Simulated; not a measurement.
# CH6BFN2O: one molecule under many settings, part 2 of 2

Gaussian basis; the settings change from run to run. The steps go on from the part before.

## (6) PBEsol/def2-TZVPP

Set apart from the defaults: charge +1, multiplicity 2, D4 dispersion.

in.yaml reads:

```yaml
crystal:
  periodic: [false, false, false]
  atoms:
    - {symbol: N, position_ang: [-0.499571, -1.410957, 0.681344]}
    - {symbol: B, position_ang: [0.549888, -0.474386, 0.601600]}
    - {symbol: O, position_ang: [1.688568, -0.712819, 1.339526]}
    - {symbol: N, position_ang: [0.450701, 0.679706, -0.256787]}
    - {symbol: C, position_ang: [-0.626435, 0.915709, -1.119238]}
    - {symbol: F, position_ang: [-1.771907, 1.373304, -0.444968]}
    - {symbol: H, position_ang: [-0.402967, -2.238201, 1.241806]}
    - {symbol: H, position_ang: [-1.445633, -1.191018, 0.429985]}
    - {symbol: H, position_ang: [2.430511, -0.160016, 1.093034]}
    - {symbol: H, position_ang: [1.014773, 1.488884, -0.056707]}
    - {symbol: H, position_ang: [-0.925488, -0.008635, -1.618322]}
    - {symbol: H, position_ang: [-0.385641, 1.683229, -1.857373]}
basis:
  gaussian: {orbitals: def2-TZVPP}
total_charge: 1
magnetization: {spin_polarized: true, initial_magnetization: 1}
hamiltonian: {xc: {name: PBEsol}, dispersion: d4}
```

Started as:

```sh
> dft run in.yaml --threads 4 --pin off --events-out ev --progress --plain --max-ram 10444MiB
```

Output:

```text
Functional definition: PBEsol
  name "PBEsol"
  cite "Perdew et al., Phys. Rev. Lett. 100, 136406 (2008) doi:10.1103/PhysRevLett.100.136406"
  cite "Perdew, Burke & Ernzerhof, Phys. Rev. Lett. 77, 3865 (1996) doi:10.1103/PhysRevLett.77.3865"
  parent pbesol
  exchange = pbesol_x
  correlation = pbesol_c
1320 factors; their error is unknown
mean field evaluation 1: about -9478.4954 eV, gradient 8.7e1 eV
mean field evaluation 2: about -9333.2421 eV, gradient 1.8e2 eV
mean field evaluation 4: about -9502.1503 eV, gradient 3.7e1 eV
mean field evaluation 8: about -9508.2807 eV, gradient 8.1e0 eV
mean field evaluation 16: about -9508.5322 eV, gradient 3.3e-1 eV
mean field evaluation 32: about -9508.5325 eV, gradient 4.1e-5 eV
mean field evaluation 64: about -9508.0960 eV, gradient 5.0e-3 eV
mean field -9508.53245093 eV, -349.4321224568 hartree, gradient 6.4e-6 eV, S^2 0.755425; 8 other end points of the search recorded, 0 dependent functions left out
reference -9508.53248858 eV, -349.4321238406 hartree; 24, 23 occupied and 246, 247 virtual orbitals, 1320 factors
Total energy: -9508.59396462 eV, -349.4343830434 hartree
```

Run time: 8.5 s. Hardware: 4 threads of Intel Xeon 6975P-C, shared host; peak memory 0.91 GiB.

⟨S²⟩ 0.755.

## (7) PBE0/pcseg-2

This run has unrestricted orbitals, D3(BJ) with three-body dispersion, high accuracy.

in.yaml, as its differences from that of step 6:

```diff
@@ -16,5 +16,6 @@
 basis:
-  gaussian: {orbitals: def2-TZVPP}
-total_charge: 1
-magnetization: {spin_polarized: true, initial_magnetization: 1}
-hamiltonian: {xc: {name: PBEsol}, dispersion: d4}
+  gaussian: {orbitals: pcseg-2}
+magnetization: {spin_polarized: true, initial_magnetization: 0}
+hamiltonian: {xc: {name: PBE0}, dispersion: d3bjatm}
+accuracy: high
+output: {forces: true}
```

The command is unchanged.

Output, shortened:

```text
Functional definition: PBE0
  name "PBE0"
  cite "Adamo & Barone, J. Chem. Phys. 110, 6158 (1999) doi:10.1063/1.478522"
  cite "Perdew, Burke & Ernzerhof, Phys. Rev. Lett. 77, 3865 (1996) doi:10.1103/PhysRevLett.77.3865"
  parent pbe
[...]
4903 factors; integrals over basis functions are off by at most 3.2e-8 eV
[...]
mean field -9552.31824994 eV, -351.0412208913 hartree, gradient 1.7e-8 eV, S^2 0.000000; 0 other end points of the search recorded, 0 dependent functions left out
[...]
reference -9552.31825361 eV, -351.0412210264 hartree; 24, 24 occupied and 240, 240 virtual orbitals, 4903 factors
Total energy: -9552.50063043 eV, -351.0479232507 hartree
Atom 0 at    -0.499571    -1.410957     0.681344 Å, force    -0.018309    -0.006375     0.017394 eV/Å
Atom 1 at     0.549888    -0.474386     0.601600 Å, force     0.019543    -0.020445     0.009424 eV/Å
Atom 2 at     1.688568    -0.712819     1.339526 Å, force     0.060868     0.083541    -0.062957 eV/Å
Atom 3 at     0.450701     0.679706    -0.256787 Å, force     0.025772     0.028049     0.045139 eV/Å
Atom 4 at    -0.626435     0.915709    -1.119238 Å, force    -0.000931    -0.004556    -0.056428 eV/Å
Atom 5 at    -1.771907     1.373304    -0.444968 Å, force    -0.017063     0.010430    -0.000159 eV/Å
Atom 6 at    -0.402967    -2.238201     1.241806 Å, force    -0.006977     0.036667    -0.023940 eV/Å
Atom 7 at    -1.445633    -1.191018     0.429985 Å, force     0.039749    -0.018510     0.005973 eV/Å
Atom 8 at     2.430511    -0.160016     1.093034 Å, force    -0.090161    -0.069715     0.035837 eV/Å
Atom 9 at     1.014773     1.488884    -0.056707 Å, force    -0.016455    -0.041415    -0.016640 eV/Å
Atom 10 at    -0.925488    -0.008635    -1.618322 Å, force     0.013753     0.040058     0.018415 eV/Å
Atom 11 at    -0.385641     1.683229    -1.857373 Å, force    -0.009789    -0.037729     0.027943 eV/Å
Dipole moment:     0.279935     0.084932    -0.227026 e Å
```

Wall time 20 s (4 threads of Intel Xeon 6975P-C, shared host); peak memory 2.5 GiB.

Largest force 0.121 eV/Å, dipole 1.78 D, ⟨S²⟩ 0.000.

## (8) wB97/cc-pVTZ-DK

This run has charge -1, multiplicity 2, the search for lower states set to light.

in.yaml, as its differences from that of step 7:

```diff
@@ -16,6 +16,6 @@
 basis:
-  gaussian: {orbitals: pcseg-2}
-magnetization: {spin_polarized: true, initial_magnetization: 0}
-hamiltonian: {xc: {name: PBE0}, dispersion: d3bjatm}
-accuracy: high
-output: {forces: true}
+  gaussian: {orbitals: cc-pVTZ-DK}
+total_charge: -1
+magnetization: {spin_polarized: true, initial_magnetization: 1}
+hamiltonian: {xc: {name: wB97}}
+scf: {lower_state_search: light}
```

The command is unchanged.

Output, shortened:

```text
Functional definition: wB97
  name "wB97"
  cite "Chai & Head-Gordon, J. Chem. Phys. 128, 084106 (2008) doi:10.1063/1.2834918"
  cite "Becke, J. Chem. Phys. 107, 8554 (1997) doi:10.1063/1.475007"
[...]
  # The coefficients of nought are those of the uniform gas.
[...]
      + integral(e_c_pw_opposite_spin*poly(b97_u_opposite, 1, cos1, cos2, cos3, cos4))
1407 factors; their error is unknown
421 factors; integrals over basis functions are off by at most 2.4e-5 eV
[...]
mean field -9563.92779276 eV, -351.4678637210 hartree, gradient 3.3e-5 eV, S^2 0.751133; 4 other end points of the search recorded, 0 dependent functions left out
reference -9563.92778962 eV, -351.4678636054 hartree; 25, 24 occupied and 239, 240 virtual orbitals, 1407 factors
Total energy: -9563.92778962 eV, -351.4678636054 hartree
Relativity: scalar
```

Wall time 18 s (4 threads of Intel Xeon 6975P-C, shared host); peak memory 1.2 GiB.

⟨S²⟩ 0.751.

## (9) wB97X-V/pcseg-2

Set apart from the defaults: charge +1, multiplicity 2, restricted open-shell orbitals.

in.yaml, as its differences from that of step 8:

```diff
@@ -16,6 +16,5 @@
 basis:
-  gaussian: {orbitals: cc-pVTZ-DK}
-total_charge: -1
-magnetization: {spin_polarized: true, initial_magnetization: 1}
-hamiltonian: {xc: {name: wB97}}
-scf: {lower_state_search: light}
+  gaussian: {orbitals: pcseg-2}
+total_charge: 1
+magnetization: {spin_polarized: false, initial_magnetization: 1}
+hamiltonian: {xc: {name: wB97X-V}}
```

The command is unchanged.

Output, shortened:

```text
Functional definition: wB97X-V
  name "wB97X-V"
  cite "Mardirossian & Head-Gordon, Phys. Chem. Chem. Phys. 16, 9904 (2014) doi:10.1039/C3CP54374A"
  cite "Becke, J. Chem. Phys. 107, 8554 (1997) doi:10.1063/1.475007"
  cite "Vydrov & Van Voorhis, J. Chem. Phys. 133, 244103 (2010) doi:10.1063/1.3521275"
[...]
      + integral(e_c_pw_opposite_spin*poly(b97_u_opposite, cos0, cos1)) + vv10(b, c)
1263 factors; their error is unknown
326 factors; integrals over basis functions are off by at most 7.2e-6 eV
[...]
mean field -9549.74192250 eV, -350.9465426042 hartree, gradient 1.1e-5 eV, S^2 0.750000; 4 other end points of the search recorded, 0 dependent functions left out
reference -9549.74192063 eV, -350.9465425354 hartree; 24, 23 occupied and 240, 241 virtual orbitals, 1263 factors
Total energy: -9549.74192063 eV, -350.9465425354 hartree
```

It took 24 s on 4 threads of Intel Xeon 6975P-C, shared host; peak memory 1.4 GiB.

## (10) MP2/aug-cc-pVTZ

This run has charge +1, multiplicity 2, restricted open-shell orbitals, atoms shaken by 0.15 Å, correlated electrons set to all.

in.yaml reads:

```yaml
crystal:
  periodic: [false, false, false]
  atoms:
    - {symbol: N, position_ang: [-0.589490, -0.883134, 0.621723]}
    - {symbol: B, position_ang: [0.510149, -0.621213, 0.496652]}
    - {symbol: O, position_ang: [1.622267, -0.653005, 1.480544]}
    - {symbol: N, position_ang: [0.215554, 0.875393, -0.184194]}
    - {symbol: C, position_ang: [-0.646632, 0.939025, -1.078900]}
    - {symbol: F, position_ang: [-1.529460, 1.211225, -0.445639]}
    - {symbol: H, position_ang: [-0.211774, -2.392682, 1.209715]}
    - {symbol: H, position_ang: [-1.625195, -1.248527, 0.139190]}
    - {symbol: H, position_ang: [2.335136, -0.268946, 1.157980]}
    - {symbol: H, position_ang: [0.860735, 1.392815, -0.074392]}
    - {symbol: H, position_ang: [-0.888466, 0.089761, -1.795241]}
    - {symbol: H, position_ang: [-0.514305, 1.699789, -1.808117]}
basis:
  gaussian: {orbitals: aug-cc-pVTZ}
total_charge: 1
magnetization: {spin_polarized: false, initial_magnetization: 1}
hamiltonian: {xc: {name: HF}}
correlation: {method: mp2, electrons: all}
output: {forces: true}
```

Same command.

Output, shortened:

```text
Functional definition: HF
  name "HF"
  cite "Fock, Z. Phys. 61, 126 (1930) doi:10.1007/BF01340294"
  parent pbe
[...]
2396 factors; integrals over basis functions are off by at most 8.4e-4 eV
[...]
mean field -9488.84071072 eV, -348.7084643516 hartree, gradient 3.2e-6 eV, S^2 0.750000; 2 other end points of the search recorded, 0 dependent functions left out
[...]
reference -9488.84071072 eV, -348.7084643516 hartree; 24, 23 occupied and 390, 391 virtual orbitals, 2396 factors
second order -34.93054691 eV of doubles, -0.09016470 eV of singles
[...]
Total energy: -9523.86142232 eV, -349.9954517652 hartree
Atom 0 at    -0.589490    -0.883134     0.621723 Å, force   -23.176030   -14.856118     1.744615 eV/Å
Atom 1 at     0.510149    -0.621213     0.496652 Å, force    19.741933     8.277986     1.829107 eV/Å
Atom 2 at     1.622267    -0.653005     1.480544 Å, force    -7.455639    -3.036793    -1.009749 eV/Å
Atom 3 at     0.215554     0.875393    -0.184194 Å, force     3.038105   -12.093724     3.781796 eV/Å
Atom 4 at    -0.646632     0.939025    -1.078900 Å, force     6.562236    -3.024058   -19.239878 eV/Å
Atom 5 at    -1.529460     1.211225    -0.445639 Å, force   -20.349431     5.380578    11.815121 eV/Å
Atom 6 at    -0.211774    -2.392682     1.209715 Å, force    -1.173404     3.755417    -1.053386 eV/Å
Atom 7 at    -1.625195    -1.248527     0.139190 Å, force     4.284637     1.904930     2.111143 eV/Å
Atom 8 at     2.335136    -0.268946     1.157980 Å, force     5.692334     2.701399    -2.130098 eV/Å
Atom 9 at     0.860735     1.392815    -0.074392 Å, force    10.414861    10.119041     1.972652 eV/Å
Atom 10 at    -0.888466     0.089761    -1.795241 Å, force     1.142481    -0.272719     1.223556 eV/Å
Atom 11 at    -0.514305     1.699789    -1.808117 Å, force     1.277917     1.144060    -1.044878 eV/Å
Dipole moment:     0.055258    -0.294149    -0.534708 e Å
```

Run time: 1.9 min. Hardware: 4 threads of Intel Xeon 6975P-C, shared host; peak memory 2.8 GiB.

Largest force 27.584 eV/Å.

## (11) The runs in one table

```csv
level,charge,multiplicity,geometry,functions,energy (eV),time
B2GP-PLYP/def2-SVP,0,1,relaxed,114,-9540.286,3.8 s
PBE0/def2-mTZVPP,-1,2,relaxed,164,-9549.654,3.5 s
PBE0/6-31G,0,1,shaken,66,-9534.701,0.95 s
wB97/cc-pVDZ,0,1,relaxed,114,-9557.366,1.8 s
PBEsol/def2-TZVPP,1,2,relaxed,270,-9508.594,8.5 s
PBE0/pcseg-2,0,1,relaxed,264,-9552.501,20 s
wB97/cc-pVTZ-DK,-1,2,relaxed,264,-9563.928,18 s
wB97X-V/pcseg-2,1,2,relaxed,264,-9549.742,24 s
MP2/aug-cc-pVTZ,1,2,shaken,414,-9523.861,1.9 min
```

## (12) What came out

The summary covers parts 1 to 2.

| quantity | value |
| --- | --- |
| runs | 9 |
| quickest | PBE0/6-31G, 0.95 s |
| slowest | MP2/aug-cc-pVTZ, 1.9 min |
| spread of total energies, same state and geometry | 17.1 eV |
| dipole, same state and geometry | 1.73 to 1.80 D |

**Reading.** Run time spans a factor of 118, from PBE0/6-31G to MP2/aug-cc-pVTZ. The jobs differ in tasks and options as well as level. The totals spread over 17 eV; they can't be compared across methods or bases. At the PBE0-D4/def2-TZVP geometry and in the same state, runs without warnings or point charges leave forces up to 0.48 eV/Å (wB97/cc-pVDZ). At that geometry and state the dipole changes by 4 % between the lowest and highest value.
